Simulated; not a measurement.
# BN (P1): scan of the energy under strain from a Python script

Wanted for BN (P1): a scan of the energy under strain.

All numbers are computed with an electronic-structure code through its Python package. Level of theory: DFT LDA, plane waves, PAW.

### Step 1. The structure

It takes space group P1 (No. 1, triclinic). The conventional cell has a = 2.508 Å, b = 2.508 Å, c = 3.274 Å, α = 101.11°, β = 101.11°, γ = 119.81°. Around B (site symmetry 1) lie 3 N at 1.40 to 1.52 Å. N (site symmetry 1) is surrounded by 3 B at 1.40 to 1.52 Å.

The script holds or builds the structure itself.

### Step 2. The code

The input, strain_bn.py:

```python
import dft
import numpy as np

vectors0 = np.array([
    [2.508041, 0.0, 0.0],
    [-1.246711, 2.176231, 0.0],
    [-0.630665, -1.088116, 3.02254],
])
sites = [
    ("B", (0.979643, 0.983499, 0.001806)),
    ("N", (0.668506, 0.332385, 0.984999)),
]


def build(cell):
    crystal = dft.Crystal(lattice=dft.Lattice.of(cell))
    for symbol, position in sites:
        crystal = crystal.atom(symbol, position)
    return crystal

values = np.linspace(-0.02, 0.02, 7)
energies = []
for d in values:
    strain = d / 2 * (np.ones((3, 3)) - np.eye(3))
    cell = vectors0 @ (np.eye(3) + strain)
    calculation = (
        build(cell).calculation()
        .functional("lda")
        .pseudopotentials("paw")
        .basis(16 * dft.Ha)
        .occupations("fermi_dirac", width=0.02)
        .kpoints(10, 10, 6)
    )
    rep = calculation.run().report
    energies.append(rep["free_energy_ev"] / len(sites))
    print(f"d = {d:+.4f}  F = {energies[-1]:.5f} eV/atom")
energies = np.array(energies)

for value, e in zip(values, energies):
    print(f"strain {value:7.3f}   E - Emin = {1000 * (e - energies.min()):9.3f} meV/atom")
np.savetxt("strain.csv", np.column_stack([values, energies]), fmt="%.6f", delimiter=",", header="strain,energy_eV_per_atom")
curvature = 2 * np.polyfit(values, energies, 3)[1]
volume = abs(np.linalg.det(vectors0)) / len(sites)
print(f"d2E/dd2 over the volume: {curvature / volume * 160.21766:.1f} GPa")
```

### Step 3. Running it

The run is started by

```bash
python strain_bn.py
```

Log:

```text
d = -0.0200  F = -263.10544 eV/atom
d = -0.0133  F = -263.10674 eV/atom
d = -0.0067  F = -263.10709 eV/atom
d = +0.0000  F = -263.10650 eV/atom
d = +0.0067  F = -263.10496 eV/atom
d = +0.0133  F = -263.10246 eV/atom
d = +0.0200  F = -263.09898 eV/atom
strain  -0.020   E - Emin =     1.651 meV/atom
strain  -0.013   E - Emin =     0.352 meV/atom
strain  -0.007   E - Emin =     0.000 meV/atom
strain   0.000   E - Emin =     0.591 meV/atom
strain   0.007   E - Emin =     2.128 meV/atom
strain   0.013   E - Emin =     4.631 meV/atom
strain   0.020   E - Emin =     8.110 meV/atom
d2E/dd2 over the volume: 416.8 GPa
```

It took 22 s on 1 thread of Arm Neoverse V2, shared host; peak memory 0.39 GiB.

It wrote strain.csv:

```csv
# strain,energy_eV_per_atom
-0.020000,-263.105437
-0.013333,-263.106737
-0.006667,-263.107089
0.000000,-263.106498
0.006667,-263.104960
0.013333,-263.102458
0.020000,-263.098979
```

### Step 4. The engine's runs

From the records of these 7 runs:

| run | strain | energy from run 3 (meV/atom) | SCF cycles | CPU time (s) |
| --- | --- | --- | --- | --- |
| 1 | -0.020 | 1.65 | 6 | 3.3 |
| 2 | -0.013 | 0.35 | 6 | 3.2 |
| 3 | -0.007 | 0.00 | 6 | 3.1 |
| 4 | 0.000 | 0.59 | 6 | 2.9 |
| 5 | 0.007 | 2.13 | 6 | 2.9 |
| 6 | 0.013 | 4.63 | 6 | 2.9 |
| 7 | 0.020 | 8.11 | 6 | 2.9 |

### Step 5. Results

| quantity | value |
| --- | --- |
| curvature under the strain | 416.8 GPa |
| runs compared | 7 |
| range of energy | 8.11 meV/atom |
| lowest point, strain | -0.007 |

Against the unstrained cell the energy per atom changes by +1.06 meV at one end of the scan and +7.52 meV at the other, and its second derivative over the volume is 416.8 GPa. Reading the output:
- The curvature belongs to this strain pattern and to the cell's stress; it equals a single elastic constant only for simple patterns.
- This cell is a computed structure, which may not be the phase found in nature.
- The ions keep their fractional positions (clamped ions).
